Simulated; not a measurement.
# ZrB (Fm-3m): single point with PBE0

Aim: the single point of ZrB with PBE0.

All numbers are computed with an electronic-structure code; they aren't measurements. Logs are shortened: lines on timing, memory, paths and dates and some standing lists are left out, and cuts for length are marked.

## Step 1: The structure

Symmetry: Fm-3m, No. 225, cubic system. The conventional cell has a = 4.650 Å, b = 4.650 Å, c = 4.650 Å, α = 90.00°, β = 90.00°, γ = 90.00°. Around Zr (site symmetry m-3m) lie 6 B at 2.33 Å. B (site symmetry m-3m) has 6 Zr at 2.33 Å as nearest neighbours.

## Step 2: Single point, PBE0

Input file input:

```
crystal:
  lattice:
    - [0.0, 2.325, 2.325]
    - [2.325, 0.0, 2.325]
    - [2.325, 2.325, 0.0]
  atoms:
    - { symbol: Zr, position: [0.0, 0.0, 0.0] }
    - { symbol: B, position: [0.5, 0.5, 0.5] }
hamiltonian:
  xc: pbe0
  pseudopotentials: { kind: paw }
kpoints:
  mp_grid: { grid: [8, 8, 8] }
scf:
  occupations: { method: fermi_dirac, width: 0.05 }
output:
  forces: true
  stress: true
  eigenvalues: true
```

Potentials or basis: built-in PAW.

What it wrote:

```text
Warning: output.stress: scf.convergence.dr2_threshold = 1e-7 eV (the SCF's general default) is looser than the 2e-10 eV advised for a printed stress (1e-10 eV for each atom of the cell: 2). What an SCF threshold leaves in a stress goes as its square root, and in the free energy as the threshold itself, and one threshold admits the most on a small cell: of the crystals measured, under no hybrid functional and no lock of the moments, on runs that ended without the residual-converged pass, on stresses that held no estimate of that error, the worst erred by over 100 MPa in a component at 1e-7 eV an atom and by under 5 at 1e-10. Set scf.convergence.dr2_threshold to 2e-10 eV or tighter. The threshold is an SCF's pass mark: one that does not reach it within its budget of iterations ends unconverged, or closes short of it on a stop that the run arms, and scf.convergence.dr2_threshold's page says what that costs each kind of run
Warning: output.stress: scf.exx.energy_threshold = 1e-6 eV is looser than the 2e-8 eV advised for a stress under a hybrid functional (1e-8 eV for each atom of the cell: 2). Every SCF of the exchange loop can meet its threshold on dr2 while the loop round them stops early: no threshold on dr2 bounds what that leaves in the stress. Set scf.exx.energy_threshold to 2e-8 eV or tighter. The threshold is the loop's pass mark: a loop that does not reach it within its budget of cycles ends unconverged, and scf.exx.energy_threshold's page has the law
GPUs: using 1 of 1 available (devices: 1).
Engine: dft, x86_64-unknown-linux-gnu
Pseudopotentials: kind: paw
Pseudopotential: Zr, paw, valence charge 12, recommended cutoff 420 eV (normal), Zr.paw
Pseudopotential: B, paw, valence charge 3, recommended cutoff 420 eV (normal), B.paw
Functional definition: PBE0
  parameter a = 0.25
  parameter kappa = 0.804
  parameter beta = 0.06672455060314922
  exchange = (1 - a)*pbe_x(kappa = kappa, mu = beta*pi^2/3) + a*exact_x
  correlation = pbe_c(beta = beta)
device memory: the entry about to start is reckoned to put 0.4 GiB on a device that reports 51.1 GiB free (of which the cap on the GPU budget leaves the run 18.0 GiB)
GPU FFT provider: cuFFT
GPU libraries: cuBLAS 13.8.2, cuFFT 12.4.0, cuSOLVER 12.3.4
Crystal: 2 atoms, lattice volume = 25.136 Å³
Basis set: ecut = 420 eV, 531 PW (Γ), exchange–correlation on 48×48×48 points (8 copies of the dense FFT grid, shifted against one another)
Bands: 12, of which v1, the nominal top of the filled ones, is band 8 counted from 1 (7 counted from 0)
Symmetry: 48 space group operations
Space group: Fm-3m (ITA 225), of the structure as read, at distance tolerance 2.9e-5 Å
k-points: 29 of 512
Non-local potential: Zr, projectors of the file, l = 0: 3, l = 1: 2, l = 2: 2, l = 3: 2
Non-local potential: B, projectors of the file, l = 0: 2, l = 1: 2, l = 2: 1
PAW form: soft (Blöchl's): semilocal exchange-correlation on the pseudo side does not see the compensation charge
PAW frozen core: Zr, regenerated for the run's functional, and the local potential with it (the file was generated under x = pbe(κ = 0.804, μ = 0.2195149727645171), c = pbe(β = 0.06672455060314922))
PAW frozen core: B, regenerated for the run's functional, and the local potential with it (the file was generated under x = pbe(κ = 0.804, μ = 0.2195149727645171), c = pbe(β = 0.06672455060314922))
PAW one-centre angular grid: Zr, 590 points (default); XC on 64 Gauss nodes
PAW one-centre angular grid: B, 110 points (default); XC on 64 Gauss nodes
Initial density: superposition of atomic densities (neutral atoms: chi_scale 0, normalization atom), corrected by the library's trained network
Initial wavefunctions: pseudopotential atomic-orbital guess
GPU buffer pool allocated for 13824 grid points (all kernels)
GPU transforms: local potential and band sums: pruned to the plane-wave sphere, on 24×24×24
Functional: x = pbe(κ = 0.804, μ = 0.2195149727645171), c = pbe(β = 0.06672455060314922), warm-up for x = 0.75 pbe(κ = 0.804, μ = 0.2195149727645171) + 0.25 exact, c = pbe(β = 0.06672455060314922)
SCF iter   1: F=—  HF=-4340.111326 eV  |F-HF|=—  |Δ(HF+E_count)|=         —  Δρ=3.04e-3  dr2=2.56e-3  ethr=1.77e-3  ⟨swp⟩=5.7  Hψ=1423  notcnv=0
preconditioner: auto → none  [metal: Δε(μ)=0.069 eV  Ē_g=18.330 eV  σ=0.050 eV  W_gap=0.33  n_scr=8 (ndim 8)  ℏωp=26.7 eV  f_vac=0.000  D(μ)=1.41/eV (n_scr^D=14)  sad-step TF]
SCF iter   2: F=—  HF=-4340.111239 eV  |F-HF|=—  |Δ(HF+E_count)|=   8.74e-5  Δρ=1.93e-3  dr2=1.02e-3  ethr=1.71e-5  ⟨swp⟩=3.1  Hψ=803  notcnv=0  defer=1
iter 3 solved again at ethr=1.08e-7 eV; its pass at ethr=6.80e-6 eV (dr2=1.63e-5 eV) is discarded
SCF iter   3: F=—  HF=-4340.111002 eV  |F-HF|=—  |Δ(HF+E_count)|=   2.36e-4  Δρ=3.02e-4  dr2=1.51e-5  ethr=1.08e-7  ⟨swp⟩=3.2  Hψ=1401  notcnv=0
SCF iter   4: F=—  HF=-4340.111000 eV  |F-HF|=—  |Δ(HF+E_count)|=   2.44e-6  Δρ=1.21e-4  dr2=4.13e-6  ethr=1.01e-7  ⟨swp⟩=3.1  Hψ=670  notcnv=0
SCF iter   5: F=—  HF=-4340.110999 eV  |F-HF|=—  |Δ(HF+E_count)|=   1.03e-6  Δρ=3.56e-5  dr2=1.06e-7  ethr=2.75e-8  ⟨swp⟩=3.0  Hψ=637  notcnv=0
SCF iter   6: F=—  HF=-4340.110999 eV  |F-HF|=—  |Δ(HF+E_count)|=   1.90e-8  Δρ=2.30e-5  dr2=3.97e-8  ethr=7.03e-10  ⟨swp⟩=3.0  Hψ=681  notcnv=0
SCF iter   7: F=—  HF=-4340.110999 eV  |F-HF|=—  |Δ(HF+E_count)|=   6.84e-9  Δρ=4.36e-6  dr2=2.27e-9  ethr=2.64e-10  ⟨swp⟩=2.7  Hψ=586  notcnv=0
SCF iter   8: F=-4340.110999 eV  HF=-4340.110999 eV  |F-HF|=1.27e-11  |Δ(HF+E_count)|=  4.58e-10  Δρ=3.09e-7  dr2=2.04e-11  ethr=1.51e-11  ⟨swp⟩=3.1  Hψ=732  notcnv=0
SCF 1 converged in 8 iterations: F = -4340.110999 eV  dr2 = 2.04e-11
device memory: the entry about to start is reckoned to put 1.0 GiB on a device that reports 49.6 GiB free (of which the cap on the GPU budget leaves the run 18.0 GiB)
GPU FFT provider: cuFFT
GPU libraries: cuBLAS 13.8.2, cuFFT 12.4.0, cuSOLVER 12.3.4
Initial density: handed on by an earlier stage of this run
[... 15 lines left out ...]
hybrid outer 1: dexx = +8.694e-3 eV, tail = 2.92e-3 eV
GPU FFT provider: cuFFT
GPU libraries: cuBLAS 13.8.2, cuFFT 12.4.0, cuSOLVER 12.3.4
GPU buffer pool allocated for 13824 grid points (all kernels)
GPU transforms: local potential and band sums: pruned to the plane-wave sphere, on 24×24×24
Exchange kernel: α = 0.2500, full range, Wigner–Seitz truncation, v(0) = 19038.1476 eV·Å³, q-mesh 8×8×8, nearest image of the exchange supercell L = 26.30 Å, pair-density grid 12×12×12, without the augmentation charges, whose exchange is taken in its separable form by FFT convolution over the k-point mesh (sized by the pseudopotential files, 18×18×18 at the most), smooth part of the exact exchange by density-matrix convolution in up to 4.03 GiB of GPU memory as planned if the GPU has room (build and FFT work areas not counted)
Frozen-core exchange: fock
SCF iter   1: F=—  HF=-4342.186953 eV  |F-HF|=—  |Δ(HF+E_count)|=         —  Δρ=7.73e-4  dr2=1.96e-4  ethr=9.75e-5  ⟨swp⟩=2.9  Hψ=737  notcnv=0
preconditioner: auto → none  [insulator: Δε(μ)=0.450 eV  Ē_g=10.061 eV  σ=0.050 eV  W_gap=0.93  n_scr=8 (ndim 8)  ℏωp=19.6 eV  f_vac=0.000  D(μ)=0.15/eV (n_scr^D=0)]
SCF iter   2: F=—  HF=-4342.186893 eV  |F-HF|=—  |Δ(HF+E_count)|=   6.02e-5  Δρ=2.32e-4  dr2=3.24e-5  ethr=1.08e-6  ⟨swp⟩=3.0  Hψ=684  notcnv=0
SCF iter   3: F=-4342.187079 eV  HF=-4342.187082 eV  |F-HF|=2.86e-6  |Δ(HF+E_count)|=   1.89e-4  Δρ=1.32e-4  dr2=5.23e-6  ethr=3.43e-8  ⟨swp⟩=4.0  Hψ=967  notcnv=0
SCF 3 stopped early in 3 iterations: F = -4342.187079 eV  dr2 = 5.23e-6
hybrid outer 2: dexx = +2.263e-4 eV, tail = 3.94e-5 eV, Δε = 1.39e-1 eV (about 9.83e-3 eV left of the loop's levels)
GPU FFT provider: cuFFT
GPU libraries: cuBLAS 13.8.2, cuFFT 12.4.0, cuSOLVER 12.3.4
GPU buffer pool allocated for 13824 grid points (all kernels)
GPU transforms: local potential and band sums: pruned to the plane-wave sphere, on 24×24×24
Exchange kernel: α = 0.2500, full range, Wigner–Seitz truncation, v(0) = 19038.1476 eV·Å³, q-mesh 8×8×8, nearest image of the exchange supercell L = 26.30 Å, pair-density grid 12×12×12, without the augmentation charges, whose exchange is taken in its separable form by FFT convolution over the k-point mesh (sized by the pseudopotential files, 18×18×18 at the most), smooth part of the exact exchange by density-matrix convolution in up to 4.03 GiB of GPU memory as planned if the GPU has room (build and FFT work areas not counted)
Frozen-core exchange: fock
SCF iter   1: F=—  HF=-4342.186995 eV  |F-HF|=—  |Δ(HF+E_count)|=         —  Δρ=5.89e-5  dr2=4.54e-6  ethr=3.60e-7  ⟨swp⟩=3.6  Hψ=792  notcnv=0
preconditioner: auto → none  [insulator: Δε(μ)=0.446 eV  Ē_g=10.058 eV  σ=0.050 eV  W_gap=0.93  n_scr=8 (ndim 8)  ℏωp=19.6 eV  f_vac=0.000  D(μ)=0.15/eV (n_scr^D=0)]
SCF iter   2: F=—  HF=-4342.186994 eV  |F-HF|=—  |Δ(HF+E_count)|=   3.88e-7  Δρ=1.31e-5  dr2=3.57e-6  ethr=7.79e-9  ⟨swp⟩=3.0  Hψ=661  notcnv=0
SCF iter   3: F=—  HF=-4342.187086 eV  |F-HF|=—  |Δ(HF+E_count)|=   9.15e-5  Δρ=3.32e-5  dr2=4.79e-7  ethr=1.68e-10  ⟨swp⟩=4.1  Hψ=1077  notcnv=0
SCF iter   4: F=—  HF=-4342.187086 eV  |F-HF|=—  |Δ(HF+E_count)|=   1.64e-7  Δρ=4.61e-6  dr2=3.49e-8  ethr=1.68e-10  ⟨swp⟩=3.9  Hψ=772  notcnv=0
SCF iter   5: F=-4342.187086 eV  HF=-4342.187086 eV  |F-HF|=7.84e-9  |Δ(HF+E_count)|=   1.91e-7  Δρ=5.29e-6  dr2=1.08e-8  ethr=3.91e-11  ⟨swp⟩=3.7  Hψ=896  notcnv=0
SCF 4 converged in 5 iterations: F = -4342.187086 eV  dr2 = 1.08e-8
  Residual-converged pass: ⟨swp⟩=2.2  Hψ=561  notcnv=0  max |occ|·‖R‖ = 2.4e-6 eV (tolerance 2.4e-6 eV)  dr2=1.08e-8  dr2_onsite=2.17e-10  max |Δocc| = 2.3e-13
hybrid outer 3: dexx = +3.640e-7 eV, tail = 5.91e-8 eV, Δε = 2.92e-3 eV (about 2.44e-4 eV left of the loop's levels)
hybrid SCF converged: 3 outer / 13 inner (+8 warm-up), last move |dexx| = 3.64e-7 eV, tail = 5.91e-8 eV
Stability not checked: this state was not tested for a lower state beside it, because the functional holds exact exchange (a hybrid, or Hartree-Fock), whose exchange loop this test does not read (fock_operator; see scf.lower_state_search)
Free energy (F): -4342.187086 eV
Frozen-core exchange: fock
Harris-Foulkes:  -4342.187086 eV  (|F-HF|=7.84e-9)
Internal energy: -4342.185468 eV  (E = F + TS)
E sigma→0 (E₀):  -4342.186277 eV
Entropy (-TS):   -0.001618 eV (-0.809 meV/atom)
Fermi energy:    14.537139 eV
--- Per-component energies (eV) ---
  E_band       = -73.033218
  E_kinetic    = 387.993484
  E_local      = -557.495410  (includes V_loc(G=0)·N_el)
  E_nonlocal   = 91.194332
  E_hartree    = 175.434460
  E_xc         = -152.399088
  E_vxc        = -180.365432  (∫ρ·V_xc dr)
  E_exx        = -42.947765  (= α·E_x^exact, valence–valence)
  E_paw        = -3035.944239  (= ΣΔE_a)
  E_vpaw       = -79.332847  (= ΣTr[D̂ρ^β])
  E_aug_tail   = 0.000018  (compensation charges beyond the density's cutoff)
  E_ewald      = -1207.626524
  E_core_change = -0.394738  (= ΣΔE_core)
  E_smearing   = -0.001618  (= −TS)
  E_closure    = 0.000000  (closes the sum)
  Σ components = -4342.187086   (vs F -4342.187086, Δ=0.00e0)
--- Forces (eV/Å), atoms counted from 1 ---
  atom   1  Zr    -0.00000000    -0.00000000     0.00000000
  atom   2  B     -0.00000000    -0.00000000     0.00000000
  max |Σ_I F_I| component: 6.44e-30 eV/Å
--- Stress (GPa, compression-positive) ---
       33.993579       0.000000       0.000000
       -0.000000      33.993579      -0.000000
        0.000000      -0.000000      33.993579
  P = ⅓ Tr σ = 33.9936 GPa (339.936 kbar)
--- Band table (eV; the first three rows and the last of 29) ---
  k-point 0: bands = ["-36.2271", "-12.5527", "-12.5527", "-12.5527", "4.2235", "17.3471", "17.3471", "17.3471", "19.0831", "19.0831", "19.1908", "19.1908"]
  k-point 1: bands = ["-36.2075", "-12.7245", "-12.5676", "-12.5676", "4.6974", "15.8539", "16.3738", "16.3738", "18.0515", "18.0515", "19.7779", "21.9616"]
  k-point 2: bands = ["-36.1596", "-13.1206", "-12.6028", "-12.6028", "5.9463", "13.1807", "14.0815", "14.0815", "19.1239", "19.1239", "20.4008", "25.0867"]
  k-point 28: bands = ["-36.0448", "-13.2346", "-13.2346", "-12.9387", "7.4947", "12.6720", "12.6720", "12.9715", "20.7944", "20.7944", "22.8388", "24.0531"]
```

Run time: 42 s. Hardware: 1 × NVIDIA H100 80GB HBM3 with 2 threads of AMD EPYC 7R13 (Zen 3), shared host; peak memory 2.5 GiB.

What came out:

* Free energy: -4342.1871 eV
* Pressure: 34.0 GPa
* Band gap on the k mesh: none (metal or under the smearing width)

Caveat: the pressure on the cell as given is tens of GPa; the PAW data sets come from PBE, with cores solved anew for the run's functional, which leaves a small shift of forces and pressure; the thresholds are loose for stress.
